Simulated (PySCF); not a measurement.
# Me2PhSiCl: geometry, NMR shifts and electronic excitations

Aim: predict the NMR shifts and electronic excitations of Me2PhSiCl (`C[Si](C)(Cl)c1ccccc1`).

Computed with PySCF 2.14.0, with density-fitted response routines of our own, on a single molecule in the gas phase. Atoms count from 0, in the outputs and in this text.

**Experimental background.**

U. Herzog, Habilitationsschrift, TU Bergakademie Freiberg, 2002/2003 reports, for a solution: ²⁹Si shift of Si1 against TMS 20.3 ppm.

The results are compared with them further down.

## Step 1: Starting geometry

21 atoms, charge 0, multiplicity 1; geometry from: GFN2-xTB.

Bonds of the start (Å): C0–Si1 1.91, Si1–C2 1.90, Si1–Cl3 2.05, Si1–C4 1.90, C4–C5 1.39, C5–C6 1.38, C6–C7 1.38, C7–C8 1.38, C8–C9 1.38, C9–C4 1.39, C0–H10 1.09, C0–H11 1.09, C0–H12 1.09, C2–H13 1.09, C2–H14 1.09, C2–H15 1.09, C5–H16 1.08, C6–H17 1.08, C7–H18 1.08, C8–H19 1.08, C9–H20 1.08.

## Step 2: Relaxing the molecule at PBE0-D3(BJ)/def2-SVP

The job: settings as JSON, then the geometry in Å.

```
{"job": {"xc": "PBE0", "basis": "def2-SVP", "d3": "d3bj", "grid": 1, "kind": "geom"}, "charge": 0, "multiplicity": 1}
C     -2.107750    -1.134191     1.498331
Si    -1.424189    -0.499693    -0.163282
C     -2.422100     0.999251    -0.777435
Cl    -1.618767    -1.996971    -1.543414
C      0.422318    -0.093635    -0.013643
C      0.898371     1.210902    -0.114302
C      2.248870     1.491035    -0.007713
C      3.154967     0.466523     0.205710
C      2.700650    -0.837219     0.312615
C      1.349841    -1.110557     0.204015
H     -3.160899    -1.387502     1.417505
H     -1.581906    -2.026061     1.826109
H     -2.005403    -0.387629     2.279594
H     -2.425676     1.800613    -0.045387
H     -3.455653     0.723685    -0.966015
H     -2.016468     1.394522    -1.704303
H      0.201865     2.019414    -0.280537
H      2.596309     2.510836    -0.093438
H      4.210646     0.682136     0.285421
H      3.401646    -1.642327     0.479729
H      1.006576    -2.132310     0.281960
```

Output:

```text
step   0  E = -1060.16914610  max force = 0.019563
step   1  E = -1060.17256658  max force = 0.007739
step   2  E = -1060.17302094  max force = 0.004054
step   3  E = -1060.17306192  max force = 0.004412
step   4  E = -1060.17316995  max force = 0.001791
step   5  E = -1060.17318463  max force = 0.001761
step   6  E = -1060.17321345  max force = 0.000483
step   7  E = -1060.17322552  max force = 0.000253
optimisation converged
```

Run time: 3.6 min. Hardware: 1 thread, shared host.

Along the way:

```csv
step,energy from step 0 (eV),largest force component (eV/Å)
0,0.0000,1.0060
1,-0.0931,0.3980
2,-0.1054,0.2085
3,-0.1066,0.2269
4,-0.1095,0.0921
5,-0.1099,0.0906
6,-0.1107,0.0248
7,-0.1110,0.0130
```

Close pairs (by a distance rule), those that changed most:

```csv
bond,before (Å),after (Å),change (Å)
Si1–Cl3,2.046,2.093,+0.047
C0–Si1,1.905,1.869,-0.036
Si1–C2,1.903,1.867,-0.035
Si1–C4,1.897,1.875,-0.022
C0–H12,1.085,1.102,+0.016
C2–H13,1.085,1.102,+0.016
C0–H10,1.086,1.101,+0.015
C2–H14,1.086,1.101,+0.014
```

The end geometry stands in the next job.

```csv
at the end point,value
point group (found at 0.08 Å tolerance),C1
"rotational constants (GHz, main isotopes)","1.653, 0.622, 0.551"
dipole moment (D),2.16
```

## Step 3: Nuclear shieldings: PBE0/pcSseg-1

The job: settings as JSON, then the geometry in Å.

```
{"job": {"kind": "nmr", "xc": "PBE0", "basis": "pcSseg-1"}, "charge": 0, "multiplicity": 1}
C     -2.251941    -1.045247     1.294256
Si    -1.420647    -0.494164    -0.286868
C     -2.295300     0.961692    -1.062848
Cl    -1.533777    -2.098322    -1.625712
C      0.398851    -0.141366    -0.005282
C      0.896051     1.169808    -0.015324
C      2.244172     1.428565     0.231797
C      3.118900     0.375644     0.492113
C      2.642430    -0.935677     0.501170
C      1.296028    -1.189798     0.253318
H     -3.312270    -1.284267     1.120411
H     -1.758541    -1.940692     1.701051
H     -2.191416    -0.247592     2.051891
H     -2.300379     1.828622    -0.383029
H     -3.340641     0.699113    -1.285214
H     -1.808479     1.258457    -2.003897
H      0.225835     2.008884    -0.223353
H      2.613823     2.456875     0.216667
H      4.176037     0.575928     0.683574
H      3.326765    -1.764738     0.697649
H      0.938865    -2.224000     0.243180
```

Method: GIAO PBE0/pcSseg-1 NMR shielding, non-relativistic, gas phase.

Output:

```text
coarse grid: 18760 points
cycle   1  E = -1060.4030912252  dE =  1.209e+00  |g| = 5.293e-01  |ddm| = 4.363e+00
cycle   2  E = -1060.4029749377  dE =  1.163e-04  |g| = 5.482e-01  |ddm| = 1.128e+00
cycle   3  E = -1060.4783481655  dE = -7.537e-02  |g| = 2.868e-02  |ddm| = 5.185e-01
cycle   4  E = -1060.4784789417  dE = -1.308e-04  |g| = 1.852e-02  |ddm| = 5.903e-02
cycle   5  E = -1060.4785532265  dE = -7.428e-05  |g| = 5.746e-03  |ddm| = 2.437e-02
cycle   6  E = -1060.4785598779  dE = -6.651e-06  |g| = 3.070e-03  |ddm| = 9.128e-03
final grid: 172432 points
cycle   7  E = -1060.5361112805  dE = -3.496e-05  |g| = 1.076e-02  |ddm| = 4.933e-02
cycle   8  E = -1060.5360843846  dE =  2.690e-05  |g| = 1.453e-02  |ddm| = 2.397e-02
cycle   9  E = -1060.5361400895  dE = -5.570e-05  |g| = 2.694e-03  |ddm| = 1.523e-02
cycle  10  E = -1060.5361421245  dE = -2.035e-06  |g| = 3.570e-04  |ddm| = 3.063e-03
cycle  11  E = -1060.5361421527  dE = -2.820e-08  |g| = 7.255e-05  |ddm| = 4.157e-04
cycle  12  E = -1060.5361421535  dE = -8.258e-10  |g| = 4.445e-05  |ddm| = 1.294e-04
cycle  13  E = -1060.5361421540  dE = -5.184e-10  |g| = 1.184e-05  |ddm| = 5.643e-05
converged SCF energy = -1060.5361421540

GIAO shielding tensors (ppm)
atom      isotropic    diamagn.    paramagn.     s11        s22        s33       span
  0 C      178.831     255.277     -76.446    170.753    178.389    187.350     16.597
  1 Si     321.983     881.458    -559.475    291.186    324.172    350.592     59.406
  2 C      183.741     256.056     -72.315    177.224    184.029    189.969     12.745
  3 Cl     930.455    1149.780    -219.325    870.261    913.102   1008.000    137.739
  4 C       42.186     263.080    -220.894    -46.286    -13.010    185.854    232.140
  5 C       46.756     254.084    -207.328    -68.749     35.718    173.298    242.047
  6 C       51.491     254.028    -202.537    -60.339     39.460    175.353    235.692
  7 C       48.391     255.101    -206.710    -62.811     32.387    175.597    238.408
  8 C       50.529     254.260    -203.731    -62.232     38.218    175.602    237.833
  9 C       43.523     253.527    -210.005    -73.442     27.531    176.478    249.920
 10 H       30.672      28.242       2.430     26.756     27.846     37.415     10.659
 11 H       30.586      30.996      -0.410     25.972     29.062     36.724     10.753
 12 H       31.093      31.455      -0.362     26.804     28.806     37.669     10.865
 13 H       30.666      31.932      -1.266     26.177     28.131     37.691     11.513
 14 H       30.612      28.310       2.302     25.982     28.664     37.190     11.207
 15 H       30.561      31.409      -0.848     27.068     27.778     36.837      9.769
 16 H       23.817      34.704     -10.887     18.925     22.315     30.213     11.288
 17 H       23.852      30.284      -6.433     20.208     24.305     27.042      6.834
 18 H       23.767      28.627      -4.860     20.349     24.569     26.383      6.033
 19 H       23.719      29.675      -5.956     20.060     24.090     27.006      6.946
 20 H       23.382      33.070      -9.688     18.823     21.163     30.159     11.336
```

Run time: 53 s. Hardware: 1 thread, shared host.

Shifts follow as δ = σ(reference) − σ, with reference shieldings (ppm) from runs at the same level and on the same kind of geometry: ¹H TMS 31.27, ¹³C TMS 184.4, ²⁹Si TMS 352.0, ³⁵Cl HCl 943. The references are single molecules in the gas phase. Atoms listed in one row are averaged.

```csv
atoms,environment,σ (ppm),δ (ppm),δ scaled to CDCl3,measured
C4,substituted aromatic carbon,42.2,142.2,137.6,–
"C5, C9",aromatic CH,45.1,139.3,134.7,–
C7,aromatic CH,48.4,136.0,131.6,–
"C6, C8",aromatic CH,51.0,133.4,129.0,–
"C0, C2",methyl carbon bonded to Si,181.3,3.1,2.5,–
"H16, H20",hydrogen on an aromatic CH,23.60,7.67,7.48,–
H18,hydrogen on an aromatic CH,23.77,7.50,7.32,–
"H17, H19",hydrogen on an aromatic CH,23.79,7.48,7.31,–
"H10, H11, H12, H13, H14, H15",hydrogen on a methyl carbon bonded to Si,30.70,0.57,0.76,–
Si1,"silicon bonded to 3 C, Cl",322.0,30.0,–,20.3
Cl3,chlorine bonded to Si,930,13,–,–
```

The scaled column applies a straight-line fit of computed shieldings to shifts measured in CDCl3, with any fitted terms for Cl, Br or S neighbours (root-mean-square error 0.21 ppm for H, 2.0 ppm for C).

Sources of the measured values: solution; U. Herzog, Habilitationsschrift, TU Bergakademie Freiberg, 2002/2003, against TMS.

Charges from the same density, by scheme (e):

```csv
atoms,Mulliken,IAO,Hirshfeld,ESP fit
"C0, C2",-0.62,-0.73,-0.22,-0.72
Si1,1.01,1.10,0.40,0.76
Cl3,-0.37,-0.35,-0.16,-0.28
C4,-0.40,-0.30,-0.10,-0.20
"C5, C9",-0.08,-0.13,-0.05,-0.06
"C6, C8",-0.07,-0.15,-0.05,-0.21
C7,-0.09,-0.14,-0.04,-0.07
```

Mayer bond orders: C0–Si1 1.01, Si1–C2 0.99, Si1–Cl3 0.94, Si1–C4 0.83, C4–C5 1.42, C5–C6 1.44, C6–C7 1.43, C7–C8 1.42, C8–C9 1.45, C9–C4 1.41.

## Step 4: Excited states and response: PBE0/def2-SVPD

Same as in step 3 but for these lines:

```diff
@@ -1,2 +1,2 @@
-{"job": {"kind": "nmr", "xc": "PBE0", "basis": "pcSseg-1"}, "charge": 0, "multiplicity": 1}
+{"job": {"kind": "uv", "xc": "PBE0", "basis": "def2-SVPD", "ip": true}, "charge": 0, "multiplicity": 1}
 C     -2.251941    -1.045247     1.294256
```

Method: TDDFT PBE0/def2-SVPD, vertical, gas phase, core orbitals frozen in the response.

Output:

```text
coarse grid: 18760 points
cycle   1  E = -1059.9742718527  dE =  1.119e+00  |g| = 5.027e-01  |ddm| = 1.663e+01
cycle   2  E = -1059.9725188146  dE =  1.753e-03  |g| = 5.189e-01  |ddm| = 4.544e+00
cycle   3  E = -1060.0443223882  dE = -7.180e-02  |g| = 3.465e-02  |ddm| = 1.830e+00
cycle   4  E = -1060.0445033367  dE = -1.809e-04  |g| = 2.250e-02  |ddm| = 3.184e-01
cycle   5  E = -1060.0446221105  dE = -1.188e-04  |g| = 8.573e-03  |ddm| = 9.631e-02
cycle   6  E = -1060.0446428687  dE = -2.076e-05  |g| = 1.953e-03  |ddm| = 2.994e-02
cycle   7  E = -1060.0446439488  dE = -1.080e-06  |g| = 3.367e-04  |ddm| = 7.174e-03
final grid: 172432 points
cycle   8  E = -1060.1720735252  dE = -4.126e-05  |g| = 8.333e-03  |ddm| = 2.962e-01
cycle   9  E = -1060.1720695543  dE =  3.971e-06  |g| = 9.279e-03  |ddm| = 7.956e-02
cycle  10  E = -1060.1720925999  dE = -2.305e-05  |g| = 6.366e-04  |ddm| = 3.812e-02
cycle  11  E = -1060.1720926830  dE = -8.306e-08  |g| = 3.198e-04  |ddm| = 3.184e-03
cycle  12  E = -1060.1720927111  dE = -2.808e-08  |g| = 8.169e-05  |ddm| = 1.110e-03
cycle  13  E = -1060.1720927129  dE = -1.803e-09  |g| = 2.377e-05  |ddm| = 3.109e-04
cycle  14  E = -1060.1720927130  dE = -1.460e-10  |g| = 5.998e-06  |ddm| = 1.058e-04
converged SCF energy = -1060.1720927130

Static polarisability (au): isotropic 130.931, principal 99.817 132.612 160.365

Singlet excitations
state   eV       nm        f      main configurations
  1   5.3278    232.7   0.00259   H-1->L 0.46, H->L+1 0.32, H->L 0.13
  2   5.9165    209.6   0.09201   H->L 0.60, H-1->L+1 0.17, H-1->L 0.14
  3   6.2931    197.0   0.00838   H-2->L 0.81, H-3->L 0.12
  4   6.6163    187.4   0.03970   H-2->L+1 0.65, H-3->L+1 0.14
  5   6.6480    186.5   0.13033   H-3->L 0.61, H-1->L+1 0.14, H-2->L 0.12
  6   6.7930    182.5   0.25978   H->L+1 0.29, H-1->L 0.23, H-1->L+1 0.20
  7   6.8750    180.3   0.63020   H-1->L+1 0.31, H-3->L 0.20, H->L+1 0.17
  8   6.9159    179.3   0.04158   H->L+2 0.87
  9   6.9623    178.1   0.00868   H-1->L+2 0.89
 10   7.1786    172.7   0.03237   H-3->L+1 0.80, H-2->L+1 0.14

Triplet excitations (Tamm-Dancoff, eV): 3.9870 4.5981 4.6741 5.0885
Vertical ionisation energy (delta-SCF) = 9.0977 eV
```

It took 11 min on 1 thread, shared host.

Frontier orbitals and where they lie:

```csv
orbital,eV,atoms
HOMO−3,-8.50,"Cl3 48 %, C2 17 %, Si1 12 %"
HOMO−2,-8.36,"Cl3 42 %, C0 14 %, C4 13 %"
HOMO−1,-7.50,"C5 24 %, C8 24 %, C4 12 %"
HOMO,-7.44,"C9 20 %, C6 20 %, C4 18 %"
LUMO,-0.80,"C4 21 %, C7 20 %, C9 12 %"
LUMO+1,-0.45,"C8 20 %, C5 20 %, C6 17 %"
LUMO+2,0.40,"Si1 14 %, C2 10 %, C0 9 %"
```

With each of the 10 states as a Gaussian band of 0.4 eV half-width at 1/e, the curve within the window shown has maxima at 182 nm (ε 44,000) L/(mol cm). Beyond the last state computed it falls off for lack of states. The curve at chosen wavelengths:

nm, ε (L/mol/cm) and a bar:
```
      166       4307 ###
      170      12696 #########
      174      26183 ##################
      178      39052 ###########################
      181      43563 ##############################
      185      40301 ############################
      189      29958 #####################
      193      18825 #############
      197      10908 ########
      201       6769 #####
      204       5376 ####
      208       4557 ###
      212       3984 ###
      216       3259 ##
      220       2418 ##
      224       1632 #
      227       1153 #
      231        691 
      235        402 
      239        234 
      243        139 
      247         85 
      250         59 
      254         36 
      258         21 
      262         12
```

Further results of this job:

```csv
property,computed
dipole moment (D),2.34
polarisability (Å³),19.40
HOMO–LUMO gap (eV),6.64
−ε(HOMO) (eV),7.44
```

## Step 5: NMR shieldings: WP04/pcSseg-1

Same as in step 4 but for these lines:

```diff
@@ -1,2 +1,2 @@
-{"job": {"kind": "uv", "xc": "PBE0", "basis": "def2-SVPD", "ip": true}, "charge": 0, "multiplicity": 1}
+{"job": {"kind": "nmr", "xc": "WP04", "basis": "pcSseg-1", "pop": false}, "charge": 0, "multiplicity": 1}
 C     -2.251941    -1.045247     1.294256
```

With the program's defaults for keys left out, this is: GIAO WP04/pcSseg-1 NMR shielding, non-relativistic, gas phase.

Output:

```text
coarse grid: 18760 points
cycle   1  E = -1076.2418830077  dE =  1.020e+00  |g| = 8.937e-01  |ddm| = 4.541e+00
cycle   2  E = -1076.1782352945  dE =  6.365e-02  |g| = 1.011e+00  |ddm| = 1.862e+00
cycle   3  E = -1076.4416054868  dE = -2.634e-01  |g| = 7.384e-02  |ddm| = 1.014e+00
cycle   4  E = -1076.4425233094  dE = -9.178e-04  |g| = 2.427e-02  |ddm| = 1.001e-01
cycle   5  E = -1076.4426097153  dE = -8.641e-05  |g| = 1.386e-02  |ddm| = 3.555e-02
cycle   6  E = -1076.4426560438  dE = -4.633e-05  |g| = 5.461e-03  |ddm| = 1.791e-02
cycle   7  E = -1076.4426646830  dE = -8.639e-06  |g| = 7.060e-04  |ddm| = 6.114e-03
final grid: 172432 points
cycle   8  E = -1076.5239629582  dE = -6.130e-05  |g| = 9.514e-03  |ddm| = 6.094e-02
cycle   9  E = -1076.5239490555  dE =  1.390e-05  |g| = 1.196e-02  |ddm| = 2.185e-02
cycle  10  E = -1076.5239866860  dE = -3.763e-05  |g| = 1.292e-03  |ddm| = 1.252e-02
cycle  11  E = -1076.5239869914  dE = -3.054e-07  |g| = 6.924e-04  |ddm| = 1.895e-03
cycle  12  E = -1076.5239871255  dE = -1.342e-07  |g| = 1.282e-04  |ddm| = 7.401e-04
cycle  13  E = -1076.5239871293  dE = -3.753e-09  |g| = 5.530e-05  |ddm| = 1.731e-04
cycle  14  E = -1076.5239871300  dE = -7.203e-10  |g| = 1.178e-05  |ddm| = 5.526e-05
converged SCF energy = -1076.5239871300

GIAO shielding tensors (ppm)
atom      isotropic    diamagn.    paramagn.     s11        s22        s33       span
  0 C      167.125     256.048     -88.924    159.868    166.316    175.191     15.323
  1 Si     312.421     884.784    -572.363    283.721    315.538    338.004     54.284
  2 C      171.271     256.491     -85.220    165.474    171.132    177.208     11.734
  3 Cl     926.160    1154.358    -228.198    854.834    895.111   1028.536    173.702
  4 C       30.570     264.382    -233.811    -56.715    -23.925    172.352    229.067
  5 C       34.917     256.028    -221.111    -80.881     25.727    159.904    240.785
  6 C       39.948     254.903    -214.955    -71.572     29.010    162.405    233.977
  7 C       37.099     254.975    -217.876    -73.675     22.497    162.475    236.151
  8 C       39.127     254.916    -215.789    -73.145     27.888    162.637    235.782
  9 C       31.674     255.079    -223.404    -85.516     17.959    162.580    248.096
 10 H       30.967      28.015       2.952     27.402     28.361     37.140      9.738
 11 H       30.889      31.913      -1.023     26.638     29.549     36.481      9.842
 12 H       31.369      32.584      -1.215     27.435     29.298     37.374      9.939
 13 H       30.964      32.938      -1.975     26.847     28.677     37.367     10.521
 14 H       30.917      28.104       2.813     26.640     29.193     36.917     10.277
 15 H       30.842      32.340      -1.498     27.754     28.284     36.489      8.734
 16 H       24.449      36.292     -11.843     19.760     22.819     30.768     11.008
 17 H       24.487      30.669      -6.182     20.975     24.723     27.765      6.790
 18 H       24.405      28.413      -4.008     21.091     24.967     27.158      6.068
 19 H       24.376      29.845      -5.469     20.850     24.532     27.744      6.894
 20 H       24.027      34.322     -10.295     19.650     21.708     30.723     11.073
```

It took 50 s on 1 thread, shared host.

This run: δ C4 141.9, C5 139.1, C7 135.3, C6 132.9, H16 7.33, H18 7.16 ppm (means over like atoms).

## Step 6: Side by side: NMR shifts

Shifts (ppm) of some atoms, chosen among heavy atoms and hydrogens apart, means over like atoms, with basis size and wall time:

```csv
run,C4,C7,C6,H16,H17,Si1,Cl3,functions,time
PBE0/pcSseg-1,142.2,136.0,133.4,7.67,7.48,30.0,13,239,53 s
WP04/pcSseg-1,141.9,135.3,132.9,7.33,7.13,26.3,-25,239,50 s
measured,–,–,–,–,–,20.3,–,–,–
```

Measured: solution; U. Herzog, Habilitationsschrift, TU Bergakademie Freiberg, 2002/2003.

## Step 7: Summary of results

| quantity | value |
| --- | --- |
| point group | C1 |
| rotational constants (main isotopes) | 1.65, 0.62, 0.55 GHz |
| ¹³C shifts against TMS (PBE0/pcSseg-1, means over atoms taken as alike) | 142.2, 139.3, 136.0, 133.4, 3.1 ppm |
| ¹H shifts against TMS (PBE0/pcSseg-1, means over atoms taken as alike) | 7.67, 7.50, 7.48, 0.57 ppm |
| ²⁹Si shifts against TMS (PBE0/pcSseg-1) | 30.0 ppm |
| ³⁵Cl shifts against HCl (PBE0/pcSseg-1) | 13 ppm |
| measured, and computed on the same scale | Si1 δ 20.3, 30.0 ppm |
| lowest singlet (PBE0/def2-SVPD) | 5.33 eV (233 nm), f = 0.003 |
| brightest single state of those computed | state 7, 6.88 eV, f = 0.630 |
| lowest triplet | 3.99 eV |
| vertical ionisation energy (ΔSCF) | 9.10 eV |
| range of the shift of Cl3 | -25 to 13 ppm |

What this shows: Relaxing lowered the energy by 0.111 eV in 7 steps; the close pair that moved most is Si1–Cl3, from 2.046 to 2.093 Å. No frequency check was run at this level, so the end point may be a saddle. The one measured ²⁹Si shift is missed by +9.7 ppm (computed less measured, unscaled). Vibration, temperature and solvent are missing from the calculation, and it holds one conformer, so part of the miss against the measured shifts is not the functional's. The first singlet state (HOMO−1→LUMO 0.46, HOMO→LUMO+1 0.32) lies at 5.33 eV and is weak; of the 10 states computed, the strongest absorption comes from state 7 at 6.88 eV. The lowest triplet lies 1.34 eV below the lowest singlet (triplets in Tamm-Dancoff, singlets in full TDDFT). The orbital energy would give 7.44 eV for ionisation, ΔSCF gives 9.10 eV. Across the 2 runs the shift of Cl3 moves most, between -25 (WP04/pcSseg-1) and 13 ppm (PBE0/pcSseg-1). Most of that comes from the computed reference, not from the atom's own shielding.
